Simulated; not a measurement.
# TiPt3: a trial structure relaxed, part 2 of 2

Aim: relax TiPt3 from this start, structure reported for this formula (Pm-3m, No. 221), and see where it ends.

DFT PBE, scalar-relativistic, plane waves, PAW. Earlier steps stand in the parts before.

## (4) Full relaxation

Input file input.yaml:

```yaml
crystal:
  lattice:
    - [3.946472271, 0.0, 0.0]
    - [0.0, 3.946472271, 0.0]
    - [0.0, 0.0, 3.946472271]
  atoms:
    - { symbol: Ti, position: [0.0, 0.0, 0.0] }
    - { symbol: Pt, position: [0.0, 0.5, 0.5] }
    - { symbol: Pt, position: [0.5, 0.0, 0.5] }
    - { symbol: Pt, position: [0.5, 0.5, 0.0] }
basis:
  ecutwfc: 420
kpoints:
  mp_grid: { grid: [12, 12, 12] }
hamiltonian:
  xc: pbe
scf:
  occupations: { method: gaussian, width: 0.1 }
output:
  forces: true
  stress: true
  eigenvalues: true
relax:
  adjacent_minimum: "off"
  f_tol: 0.01
  max_steps: 80
  cell: { stress_tol: 0.05 }
```

Launch:

```
dft run input.yaml --threads 1 --pin off --max-ram 2560MiB --backend cpu --events-out ev --progress --plain --runs-dir out
```

The log of the run:

```text
Warning: RAYON_NUM_THREADS=1 ignored (pool sized by the plan → 1); use --threads N
Engine: dft, x86_64-unknown-linux-gnu
Pseudopotentials: kind: paw
Pseudopotential: Ti, paw, valence charge 12, recommended cutoff 420 eV (normal), Ti.paw
Pseudopotential: Pt, paw, valence charge 18, recommended cutoff 420 eV (normal), Pt.paw
Functional definition: PBE
  parameter kappa = 0.804
  parameter beta = 0.06672455060314922
  exchange = pbe_x(kappa = kappa, mu = beta*pi^2/3)
  correlation = pbe_c(beta = beta)
Crystal: 4 atoms, lattice volume = 61.465 Å³
Basis set: ecut = 420 eV, 1213 PW (Γ), exchange–correlation on 54×54×54 points (8 copies of the dense FFT grid, shifted against one another)
Bands: 40, of which v1, the nominal top of the filled ones, is band 33 counted from 1 (32 counted from 0)
Symmetry: 48 space group operations
Space group: Pm-3m (ITA 221), of the structure as read, at distance tolerance 3.9e-5 Å
k-points: 84 of 1728
Non-local potential: Ti, projectors of the file, l = 0: 3, l = 1: 2, l = 2: 3, l = 3: 1
Non-local potential: Pt, projectors of the file, l = 0: 3, l = 1: 2, l = 2: 2, l = 3: 1
PAW form: soft (Blöchl's): semilocal exchange-correlation on the pseudo side does not see the compensation charge
PAW one-centre angular grid: Ti, 590 points (default); XC on 64 Gauss nodes
PAW one-centre angular grid: Pt, 590 points (default); XC on 64 Gauss nodes
Initial density: superposition of atomic densities (neutral atoms: chi_scale 0, normalization atom), corrected by the library's trained network
Initial wavefunctions: pseudopotential atomic-orbital guess
Functional: x = pbe(κ = 0.804, μ = 0.2195149727645171), c = pbe(β = 0.06672455060314922)
SCF iter   1: F=—  HF=-40072.155560 eV  |F-HF|=—  |Δ(HF+E_count)|=         —  Δρ=1.42e-2  dr2=1.84e-1  ethr=1.77e-3  ⟨swp⟩=4.9  Hψ=10532  notcnv=0
preconditioner: auto → Kerker (q_TF=auto, 2.761 Å⁻¹)  [metal: Δε(μ)=0.027 eV  Ē_g=5.843 eV  σ=0.100 eV  W_gap=0.15  n_scr=26 (ndim 8)  ℏωp=27.6 eV  f_vac=0.000  D(μ)=0.78/eV (n_scr^D=0)]
SCF iter   2: F=—  HF=-40072.147044 eV  |F-HF|=—  |Δ(HF+E_count)|=   8.52e-3  Δρ=7.49e-3  dr2=5.53e-2  ethr=2.79e-4  ⟨swp⟩=2.0  Hψ=4336  notcnv=0  defer=23
SCF iter   3: F=—  HF=-40072.142718 eV  |F-HF|=—  |Δ(HF+E_count)|=   4.33e-3  Δρ=7.29e-4  dr2=1.88e-4  ethr=8.38e-5  ⟨swp⟩=1.6  Hψ=3442  notcnv=0  defer=23
SCF iter   4: F=—  HF=-40072.142753 eV  |F-HF|=—  |Δ(HF+E_count)|=   3.52e-5  Δρ=1.69e-4  dr2=2.80e-5  ethr=2.85e-7  ⟨swp⟩=2.0  Hψ=4861  notcnv=0  defer=23
SCF iter   5: F=—  HF=-40072.142826 eV  |F-HF|=—  |Δ(HF+E_count)|=   7.26e-5  Δρ=3.51e-5  dr2=5.46e-7  ethr=4.25e-8  ⟨swp⟩=1.5  Hψ=3336  notcnv=0  defer=28
SCF iter   6: F=-40072.142826 eV  HF=-40072.142826 eV  |F-HF|=5.12e-8  |Δ(HF+E_count)|=   1.43e-8  Δρ=8.43e-6  dr2=7.20e-8  ethr=1.52e-10  ⟨swp⟩=7.4  Hψ=12735  notcnv=0
SCF 1 converged in 6 iterations: F = -40072.142826 eV  dr2 = 7.20e-8
relax step   1: F+E_penalty+E_count = -40072.14282562 eV  Δ(F+E_penalty+E_count) = +0.000e0 eV  max|allowed force component| = 4.596e-28 eV/Å  Δτ_max = 0.0000 Å  P = +0.247 GPa  Ω = 61.465 Å³  (6 SCF iters, dr2 threshold 1.00e-7 eV, accepted)
Crystal: 4 atoms, lattice volume = 61.642 Å³
Initial density: handed on by an earlier stage of this run
Initial wavefunctions: those handed on with the density
iter 1 solved again at ethr=2.46e-6 eV; its pass at ethr=3.10e-3 eV (dr2=1.62e-3 eV) is discarded
SCF iter   1: F=—  HF=-40072.142729 eV  |F-HF|=—  |Δ(HF+E_count)|=         —  Δρ=1.13e-3  dr2=1.64e-3  ethr=2.46e-6  ⟨swp⟩=1.0  Hψ=10215  notcnv=0
preconditioner: auto → Kerker (q_TF=auto, 2.760 Å⁻¹)  [metal: Δε(μ)=0.033 eV  Ē_g=5.740 eV  σ=0.100 eV  W_gap=0.19  n_scr=26 (ndim 8)  ℏωp=27.6 eV  f_vac=0.000  D(μ)=1.05/eV (n_scr^D=6)]
SCF iter   2: F=—  HF=-40072.142632 eV  |F-HF|=—  |Δ(HF+E_count)|=   9.68e-5  Δρ=6.14e-4  dr2=5.22e-4  ethr=2.46e-6  ⟨swp⟩=1.0  Hψ=3360  notcnv=0
SCF iter   3: F=—  HF=-40072.142588 eV  |F-HF|=—  |Δ(HF+E_count)|=   4.43e-5  Δρ=7.03e-5  dr2=4.52e-6  ethr=7.91e-7  ⟨swp⟩=1.0  Hψ=3363  notcnv=0
SCF iter   4: F=—  HF=-40072.142654 eV  |F-HF|=—  |Δ(HF+E_count)|=   6.64e-5  Δρ=1.62e-5  dr2=1.98e-7  ethr=6.86e-9  ⟨swp⟩=2.0  Hψ=4740  notcnv=0
iter 5 did not close the SCF: its close was put off for the readings that it lacked (scf_convergence_deferred on its scf_iter line)
SCF iter   5: F=-40072.142654 eV  HF=-40072.142654 eV  |F-HF|=9.01e-9  |Δ(HF+E_count)|=   1.77e-8  Δρ=4.89e-6  dr2=1.72e-8  ethr=3.00e-10  ⟨swp⟩=2.5  Hψ=5784  notcnv=0
SCF iter   6: F=-40072.142654 eV  HF=-40072.142654 eV  |F-HF|=4.73e-10  |Δ(HF+E_count)|=   3.89e-9  Δρ=1.22e-6  dr2=1.19e-9  ethr=2.60e-11  ⟨swp⟩=2.0  Hψ=10546  notcnv=0
SCF 2 converged in 6 iterations: F = -40072.142654 eV  dr2 = 1.19e-9
relax step   2: F+E_penalty+E_count = -40072.14265405 eV  Δ(F+E_penalty+E_count) = +1.716e-4 eV  max|allowed force component| = 1.118e-29 eV/Å  Δτ_max = 0.0000 Å  P = -0.428 GPa  Ω = 61.642 Å³  energy of the carried Pulay correction = -7.006e-5 eV  (6 SCF iters, dr2 threshold 1.53e-7 eV, rejected (line search))
Crystal: 4 atoms, lattice volume = 61.530 Å³
iter 1 solved again at ethr=9.94e-7 eV; its pass at ethr=3.10e-3 eV (dr2=6.56e-4 eV) is discarded
SCF iter   1: F=—  HF=-40072.142833 eV  |F-HF|=—  |Δ(HF+E_count)|=         —  Δρ=7.19e-4  dr2=6.57e-4  ethr=9.94e-7  ⟨swp⟩=1.0  Hψ=10204  notcnv=0
preconditioner: auto → Kerker (q_TF=auto, 2.760 Å⁻¹)  [metal: Δε(μ)=0.021 eV  Ē_g=5.742 eV  σ=0.100 eV  W_gap=0.12  n_scr=26 (ndim 8)  ℏωp=27.6 eV  f_vac=0.000  D(μ)=1.08/eV (n_scr^D=6)]
SCF iter   2: F=—  HF=-40072.142799 eV  |F-HF|=—  |Δ(HF+E_count)|=   3.36e-5  Δρ=3.90e-4  dr2=2.09e-4  ethr=9.94e-7  ⟨swp⟩=1.0  Hψ=3360  notcnv=0
SCF iter   3: F=—  HF=-40072.142779 eV  |F-HF|=—  |Δ(HF+E_count)|=   2.00e-5  Δρ=4.50e-5  dr2=1.95e-6  ethr=3.17e-7  ⟨swp⟩=1.0  Hψ=3362  notcnv=0
SCF iter   4: F=—  HF=-40072.142849 eV  |F-HF|=—  |Δ(HF+E_count)|=   7.05e-5  Δρ=1.01e-5  dr2=5.98e-8  ethr=2.95e-9  ⟨swp⟩=2.0  Hψ=4767  notcnv=0
SCF iter   5: F=—  HF=-40072.142849 eV  |F-HF|=—  |Δ(HF+E_count)|=   3.22e-9  Δρ=3.10e-6  dr2=7.37e-9  ethr=9.05e-11  ⟨swp⟩=2.3  Hψ=5174  notcnv=0
SCF iter   6: F=—  HF=-40072.142849 eV  |F-HF|=—  |Δ(HF+E_count)|=   1.55e-9  Δρ=7.42e-7  dr2=4.87e-10  ethr=1.12e-11  ⟨swp⟩=2.0  Hψ=4726  notcnv=0
SCF iter   7: F=-40072.142849 eV  HF=-40072.142849 eV  |F-HF|=7.28e-12  |Δ(HF+E_count)|=  7.28e-11  Δρ=2.10e-7  dr2=3.35e-11  ethr=1.00e-12  ⟨swp⟩=4.5  Hψ=10762  notcnv=0
SCF 3 converged in 7 iterations: F = -40072.142849 eV  dr2 = 3.35e-11
relax step   3: F+E_penalty+E_count = -40072.14284949 eV  Δ(F+E_penalty+E_count) = -2.387e-5 eV  max|allowed force component| = 1.288e-29 eV/Å  Δτ_max = 0.0000 Å  P = -0.001 GPa  Ω = 61.530 Å³  energy of the carried Pulay correction = -2.561e-5 eV  (7 SCF iters, accepted)
Initial wavefunctions: pseudopotential atomic-orbital guess (no wavefunctions were taken with the density)
iter 1 solved again at ethr=1.32e-8 eV; its pass at ethr=3.10e-3 eV (dr2=8.72e-6 eV) is discarded
SCF iter   1: F=—  HF=-40072.142779 eV  |F-HF|=—  |Δ(HF+E_count)|=         —  Δρ=1.30e-4  dr2=2.14e-7  ethr=1.32e-8  ⟨swp⟩=3.8  Hψ=20093  notcnv=0
preconditioner: auto → Kerker (q_TF=auto, 2.760 Å⁻¹)  [metal: Δε(μ)=0.026 eV  Ē_g=5.747 eV  σ=0.100 eV  W_gap=0.15  n_scr=26 (ndim 8)  ℏωp=27.6 eV  f_vac=0.000  D(μ)=1.07/eV (n_scr^D=6)]
SCF iter   2: F=—  HF=-40072.142868 eV  |F-HF|=—  |Δ(HF+E_count)|=   8.94e-5  Δρ=6.59e-5  dr2=5.52e-8  ethr=3.24e-10  ⟨swp⟩=2.2  Hψ=4607  notcnv=0
iter 3 did not close the SCF: its close was put off for the readings that it lacked (scf_convergence_deferred on its scf_iter line)
SCF iter   3: F=-40072.142875 eV  HF=-40072.142875 eV  |F-HF|=4.51e-10  |Δ(HF+E_count)|=   6.83e-6  Δρ=6.64e-7  dr2=3.28e-11  ethr=8.36e-11  ⟨swp⟩=1.0  Hψ=3360  notcnv=0
iter 4 did not close the SCF: its close was put off for the readings that it lacked (scf_convergence_deferred on its scf_iter line)
SCF iter   4: F=-40072.142875 eV  HF=-40072.142875 eV  |F-HF|=2.91e-11  |Δ(HF+E_count)|=  4.00e-10  Δρ=1.69e-7  dr2=6.78e-12  ethr=1.00e-12  ⟨swp⟩=1.0  Hψ=3360  notcnv=0
iter 5 did not close the SCF: its close was put off for the readings that it lacked (scf_convergence_deferred on its scf_iter line)
SCF iter   5: F=-40072.142875 eV  HF=-40072.142875 eV  |F-HF|=7.28e-12  |Δ(HF+E_count)|=  2.18e-11  Δρ=3.71e-8  dr2=4.62e-13  ethr=1.00e-12  ⟨swp⟩=1.0  Hψ=3360  notcnv=0
iter 6 did not close the SCF: its close was put off for the readings that it lacked (scf_convergence_deferred on its scf_iter line)
SCF iter   6: F=-40072.142875 eV  HF=-40072.142875 eV  |F-HF|=7.28e-12  |Δ(HF+E_count)|=  7.28e-12  Δρ=1.05e-8  dr2=1.33e-13  ethr=1.00e-12  ⟨swp⟩=1.0  Hψ=3360  notcnv=0
SCF iter   7: F=-40072.142875 eV  HF=-40072.142875 eV  |F-HF|=7.28e-12  |Δ(HF+E_count)|=  7.28e-12  Δρ=6.31e-9  dr2=2.81e-14  ethr=1.00e-12  ⟨swp⟩=1.0  Hψ=7060  notcnv=0
SCF 4 converged in 7 iterations: F = -40072.142875 eV  dr2 = 2.81e-14
relax step   4: F+E_penalty+E_count = -40072.14287521 eV  Δ(F+E_penalty+E_count) = -2.571e-5 eV  max|allowed force component| = 8.809e-30 eV/Å  Δτ_max = 0.0000 Å  P = -0.002 GPa  Ω = 61.530 Å³  stress off target by 1.69e-3 GPa  SCF on the basis re-selected at this cell (its energy is not comparable with the rows above)  (7 SCF iters)
basis re-selected at this cell: Δ(F+E_penalty+E_count) = -2.571e-5 eV, ΔP = -0.000 GPa vs the last step (what re-selecting the basis moved, of the pressure what is left beyond the Pulay correction that the steps carried, after the strain that the cell walked since its last selection, with what the two solves' SCF thresholds leave and, on support functions, any second-order correction that the steps lacked; it is no measure of the basis error at this ecutwfc). This SCF's stress stands 1.69e-3 GPa from its target on what of the cell is left free (relax.cell.stress_tol is 5.00e-2 GPa) and its largest allowed force component is 8.81e-30 eV/Å (relax.f_tol is 1.00e-2 eV/Å): within both
SCF converged after 7 iterations
Free energy (F): -40072.142875 eV
Harris-Foulkes:  -40072.142875 eV  (|F-HF|=7.28e-12)
Internal energy: -40072.137547 eV  (E = F + TS)
E sigma→0 (E₀):  -40072.140211 eV
Entropy (-TS):   -0.005328 eV (-1.332 meV/atom)
Fermi energy:    21.492018 eV
--- Per-component energies (eV) ---
  E_band       = -588.648701
  E_kinetic    = 2185.360401
  E_local      = -5391.776936  (includes V_loc(G=0)·N_el)
  E_nonlocal   = 602.487116
  E_hartree    = 2041.739063
  E_xc         = -885.424772
  E_vxc        = -1033.958872  (∫ρ·V_xc dr)
  E_paw        = -29407.767734  (= ΣΔE_a)
  E_vpaw       = -1034.239267  (= ΣTr[D̂ρ^β])
  E_aug_tail   = 0.000731  (compensation charges beyond the density's cutoff)
  E_ewald      = -9216.755416
  E_smearing   = -0.005328  (= −TS)
  E_closure    = -0.000000  (closes the sum)
  Σ components = -40072.142875   (vs F -40072.142875, Δ=0.00e0)
--- Forces (eV/Å), atoms counted from 1 ---
  atom   1  Ti    -0.00000000    -0.00000000     0.00000000
  atom   2  Pt     0.00000000    -0.00000000     0.00000000
  atom   3  Pt     0.00000000     0.00000000    -0.00000000
  atom   4  Pt     0.00000000     0.00000000     0.00000000
  max |Σ_I F_I| component: 1.84e-29 eV/Å
--- Stress (GPa, compression-positive) ---
       -0.001693      -0.000000       0.000000
       -0.000000      -0.001693       0.000000
        0.000000       0.000000      -0.001693
  P = ⅓ Tr σ = -0.0017 GPa (-0.017 kbar)
--- Band table (eV; the first three rows and the last of 84) ---
  k-point 0: bands = ["-77.4059", "-77.3758", "-77.3758", "-36.6986", "-31.7618", "-31.7618", "-31.7618", "-31.5991", "-31.5991", "-31.5991", "-31.4590", "-31.4590", "-31.4590", "-12.9120", "-12.9120", "-12.9120", "11.6534", "14.4689", "14.8085", "14.8085", "15.1112", "15.1112", "15.1112", "18.0631", "18.0631", "18.0631", "19.8893", "19.8893", "20.9801", "21.5221", "21.5221", "21.5221", "22.8213", "22.8213", "23.1078", "23.1078", "23.1078", "23.4161", "23.4161", "23.4161"]
  k-point 1: bands = ["-77.4054", "-77.3762", "-77.3758", "-36.6987", "-31.7589", "-31.7589", "-31.7570", "-31.5999", "-31.5999", "-31.5993", "-31.4641", "-31.4612", "-31.4612", "-12.9137", "-12.9123", "-12.9123", "11.7429", "14.5250", "14.8398", "14.8827", "15.1437", "15.1649", "15.1649", "18.0099", "18.0899", "18.0899", "19.8143", "19.9008", "20.9014", "21.1221", "21.1221", "21.5223", "22.4584", "22.7798", "22.8274", "22.8274", "22.9724", "23.4138", "24.0475", "24.0475"]
  k-point 2: bands = ["-77.4041", "-77.3775", "-77.3757", "-36.6990", "-31.7506", "-31.7506", "-31.7429", "-31.6023", "-31.6023", "-31.5999", "-31.4789", "-31.4672", "-31.4672", "-12.9183", "-12.9131", "-12.9131", "12.0064", "14.6841", "14.9256", "15.0993", "15.2385", "15.3249", "15.3249", "17.8590", "18.1612", "18.1612", "19.5970", "19.9291", "20.3514", "20.3514", "20.6683", "21.4743", "21.5229", "22.4930", "22.4930", "22.6677", "22.7686", "23.4078", "25.0410", "25.0410"]
  k-point 83: bands = ["-77.3857", "-77.3857", "-77.3857", "-36.6968", "-31.8295", "-31.7505", "-31.7505", "-31.7505", "-31.4968", "-31.4968", "-31.4968", "-31.4547", "-31.4547", "-12.9219", "-12.9219", "-12.9219", "14.3926", "14.3926", "14.3926", "14.7945", "17.2408", "17.2408", "17.2408", "18.0405", "18.0405", "18.0405", "18.6098", "18.6098", "20.6787", "20.8907", "20.8907", "20.8907", "21.0545", "21.0545", "21.0545", "22.6324", "22.6324", "22.6324", "22.9641", "22.9641"]
--- Relaxed structure (3 steps of the walk, 2 accepted, 1 SCFs on fresh bases) ---
  F+E_penalty+E_count = -40072.14287521 eV   max|allowed force component| = 8.809e-30 eV/Å   (the final SCF, on the basis selected at the relaxed cell)
  cell:  # Å, volume = 61.5296 Å³
    - [3.9478555645379054, -1.2839532962581572e-34, 0.0]
    - [-1.2839532962581572e-34, 3.9478555645379054, 0.0]
    - [0.0, 0.0, 3.9478555645379054]
  atoms:
    - { symbol: Ti, position: [3.541515443664373e-46, -9.246776615311672e-49, -4.623388307655839e-48] }
    - { symbol: Pt, position: [1.3871648845378495e-47, 0.5, 0.5] }
    - { symbol: Pt, position: [0.5, -1.5718529260052203e-47, 0.5] }
    - { symbol: Pt, position: [0.5, 0.5, -4.623388307655839e-48] }
```

Wall time 21 s (1 thread of Intel Xeon 6975P-C (Granite Rapids), shared host); peak memory 0.5 GiB.

Relaxation path:

```
step  energy from step 1 (eV/cell)  largest force component (eV/Å)  pressure (GPa)  volume (Å³)
   1                        0.0000                          0.0000            0.25        61.46
   2                        0.0002                          0.0000           -0.43        61.64
   3                        0.0000                          0.0000            0.00        61.53
   4                        0.0000                          0.0000            0.00        61.53
```

Step 1 is the start. Step 4 repeats the geometry before it on a plane-wave basis chosen anew for that cell, so its energy need not be comparable with the rows above. Step 2 was tried and not accepted.

|  | before | after | change |
| --- | --- | --- | --- |
| a (Å) | 3.946 | 3.948 | 0.0 % |
| b (Å) | 3.946 | 3.948 | 0.0 % |
| c (Å) | 3.946 | 3.948 | 0.0 % |
| volume (Å³/atom) | 15.37 | 15.38 | +0.1 % |
| shortest distance (Å) | 2.791 | 2.792 | 0.0 % |
| space group (0.01 Å) | Pm-3m | Pm-3m | same |

The run keeps the 48 symmetry operations of the start, so it could not have lowered the symmetry.

## (5) Changed: mp_grid.grid [4, 4, 4]

input.yaml: that of step 4 with these lines changed.

```diff
@@ -13,3 +13,3 @@
 kpoints:
-  mp_grid: { grid: [12, 12, 12] }
+  mp_grid: { grid: [4, 4, 4] }
 hamiltonian:
@@ -20,4 +20,4 @@
   forces: true
+  eigenvalues: true
   stress: true
-  eigenvalues: true
 relax:
```

Launch:

```
dft run input.yaml --threads 1 --pin off --max-ram 2560MiB --backend cpu --events-out ev --progress --plain --runs-dir out
```

The log of the run (excerpt; [...] marks lines left out):

```text
Warning: RAYON_NUM_THREADS=1 ignored (pool sized by the plan → 1); use --threads N
[...]
[... 4 set-up lines as earlier in the session ...]
[...]
Crystal: 4 atoms, lattice volume = 61.465 Å³
Basis set: ecut = 420 eV, 1213 PW (Γ), exchange–correlation on 54×54×54 points (8 copies of the dense FFT grid, shifted against one another)
Bands: 40, of which v1, the nominal top of the filled ones, is band 33 counted from 1 (32 counted from 0)
[... 2 set-up lines as earlier in the session ...]
k-points: 10 of 64
[...]
SCF iter   1: F=—  HF=-40072.155497 eV  |F-HF|=—  |Δ(HF+E_count)|=         —  Δρ=1.13e-2  dr2=1.18e-1  ethr=1.77e-3  ⟨swp⟩=4.8  Hψ=1259  notcnv=0
[...]
  atom   2  Pt    -0.00000000     0.00000000     0.00000000
  atom   3  Pt    -0.00000000     0.00000000     0.00000000
  atom   4  Pt    -0.00000000     0.00000000    -0.00000000
[...]
--- Stress (GPa, compression-positive) ---
       -0.025183       0.000000       0.000000
       -0.000000      -0.025183       0.000000
       -0.000000       0.000000      -0.025183
  P = ⅓ Tr σ = -0.0252 GPa (-0.252 kbar)
--- Band table (eV; the first three rows and the last of 10) ---
[...]
--- Relaxed structure (1 steps of the walk, 1 accepted, 1 SCFs on fresh bases) ---
  F+E_penalty+E_count = -40072.15020723 eV   max|allowed force component| = 3.487e-28 eV/Å   (the final SCF, on the basis selected at the relaxed cell)
  cell:  # Å, volume = 61.4649 Å³
    - [3.946472271, 0.0, 0.0]
    - [0.0, 3.946472271, 0.0]
    - [0.0, 0.0, 3.946472271]
  atoms:
    - { symbol: Ti, position: [0.0, 0.0, 0.0] }
    - { symbol: Pt, position: [0.0, 0.5000000000000001, 0.5000000000000001] }
    - { symbol: Pt, position: [0.5000000000000001, 0.0, 0.5000000000000001] }
    - { symbol: Pt, position: [0.5000000000000001, 0.5000000000000001, 0.0] }
```

Run time: 1.9 s. Hardware: 1 thread of Intel Xeon 6975P-C (Granite Rapids), shared host; peak memory 0.37 GiB.

```tsv
run	ending	energy change	pressure (GPa)	gap (eV)	force (eV/Å)	cycles	time
step 4	converged	0	0.0	0.00	0.00	-	21 s
variant	converged	-1.8 meV/atom	0.0	0.00	0.00	-	1.9 s
```

Changing the k-point mesh moves the energy by -1.8 meV/atom, and the final volume goes from 61.53 to 61.46 Å³. Sampling errors of the energy have no fixed sign. Cost: 1.9 s against 21 s.

## (6) Results

What follows sums up all 2 parts. Changes of volume or cell count from the first structure of part 1.

Formation energies count from the elements, computed with the same settings in runs not shown here.

```
                          quantity                                                                      value
                              cell  a = 3.948 Å, b = 3.948 Å, c = 3.948 Å, α = 90.00°, β = 90.00°, γ = 90.00°
                       space group                                                            Pm-3m (No. 221)
                            volume                                                              15.38 Å³/atom
                   gap on the mesh                                                               none (metal)
formation energy from the elements                                                             -0.855 eV/atom
```

The space group stayed Pm-3m, and from the first guess the volume went from 14.80 to 15.38 Å³/atom. With -0.85 eV/atom it lies under the elements, which doesn't yet make it stable against other compounds of them. The runs treat Pt without spin-orbit coupling.
